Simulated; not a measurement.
# KOs4C4: a trial structure relaxed, part 2 of 4

Aim: relax a trial structure of KOs4C4 and see where it ends.

DFT PBE, scalar-relativistic, plane waves, PAW. Earlier steps stand in the parts before.

## 4. Spin check on a coarse mesh

Contents of input.yaml:

```yaml
crystal:
  lattice:
    - [3.471809314, 0.0, 0.0]
    - [-1.735904657, 3.006675063, 0.0]
    - [0.0, 0.0, 11.6178054397]
  atoms:
    - { symbol: K, position: [0.0, 0.0, 0.5] }
    - { symbol: Os, position: [0.6666666667, 0.3333333333, 0.9115128467], spin: 1.0 }
    - { symbol: Os, position: [0.3333333333, 0.6666666667, 0.0884871533], spin: 1.0 }
    - { symbol: Os, position: [0.3333333333, 0.6666666667, 0.7464768203], spin: 1.0 }
    - { symbol: Os, position: [0.6666666667, 0.3333333333, 0.2535231797], spin: 1.0 }
    - { symbol: C, position: [0.0, 0.0, 0.9372263576] }
    - { symbol: C, position: [0.0, 0.0, 0.0627736424] }
    - { symbol: C, position: [0.6666666667, 0.3333333333, 0.7122710528] }
    - { symbol: C, position: [0.3333333333, 0.6666666667, 0.2877289472] }
basis:
  ecutwfc: 420
kpoints:
  mp_grid: { grid: [6, 6, 2] }
hamiltonian:
  xc: pbe
scf:
  occupations: { method: gaussian, width: 0.1 }
  lower_state_search: "off"
output:
  forces: true
  stress: true
  eigenvalues: true
  populations: true
magnetization:
  spin_polarized: true
```

Command:

```sh
dft run input.yaml --threads 1 --pin off --max-ram 2560MiB --backend cpu --events-out ev --progress --plain --runs-dir out
```

Standard output, cut to the lines that bear on the results:

```text
[...]
SCF converged after 16 iterations
Magnetization: -0.0000 μB (44.5000 up, 44.5000 down)
Absolute magnetization: 0.0000 μB (∫|ρ↑−ρ↓|, with the PAW one-centre terms)
Spin contamination: 0.0000 ħ² per cell (⟨S²⟩ above its minimum at these occupations)
[...]
Free energy (F): -48072.328754 eV
[...]
E sigma→0 (E₀):  -48072.319667 eV
Entropy (-TS):   -0.018175 eV (-2.019 meV/atom)
Fermi energy:    15.531841 eV
[...]
--- Band table (eV; the first three rows and the last of 28) ---
[...]
--- Löwdin populations: 9 sites ---
  site symbol       q [e]    m [muB]
     0      K      8.3116    -0.0000
     1     Os     15.3129     0.0000
     2     Os     15.3129     0.0000
     3     Os     15.4189    -0.0000
     4     Os     15.4189    -0.0000
     5      C      4.5179    -0.0000
     6      C      4.5179    -0.0000
     7      C      4.7838     0.0000
     8      C      4.7838     0.0000
  spilling = 0.006982 (of n_electrons = 89.000000)
```

Wall time 14 s (1 thread of AMD EPYC 7B13 (Zen 3), shared host); peak memory 0.53 GiB.

Site by site:

| atom | Löwdin electrons |
| --- | --- |
| K1 | 8.31 |
| Os2 | 15.31 |
| Os3 | 15.31 |
| Os4 | 15.42 |
| Os5 | 15.42 |
| C6 | 4.52 |
| C7 | 4.52 |
| C8 | 4.78 |
| C9 | 4.78 |

The Löwdin counts miss 0.62 of the 89 electrons, which the atomic orbitals do not span, so they are no charges.

The same cell is solved with trial moments on Os. The largest site moment that stays is 0.00 μB and the cell's total 0.00 μB. The workflow keeps spin only above 0.25 μB on a site, so the next run goes without spin.

(Continued in part 3 of 4.)
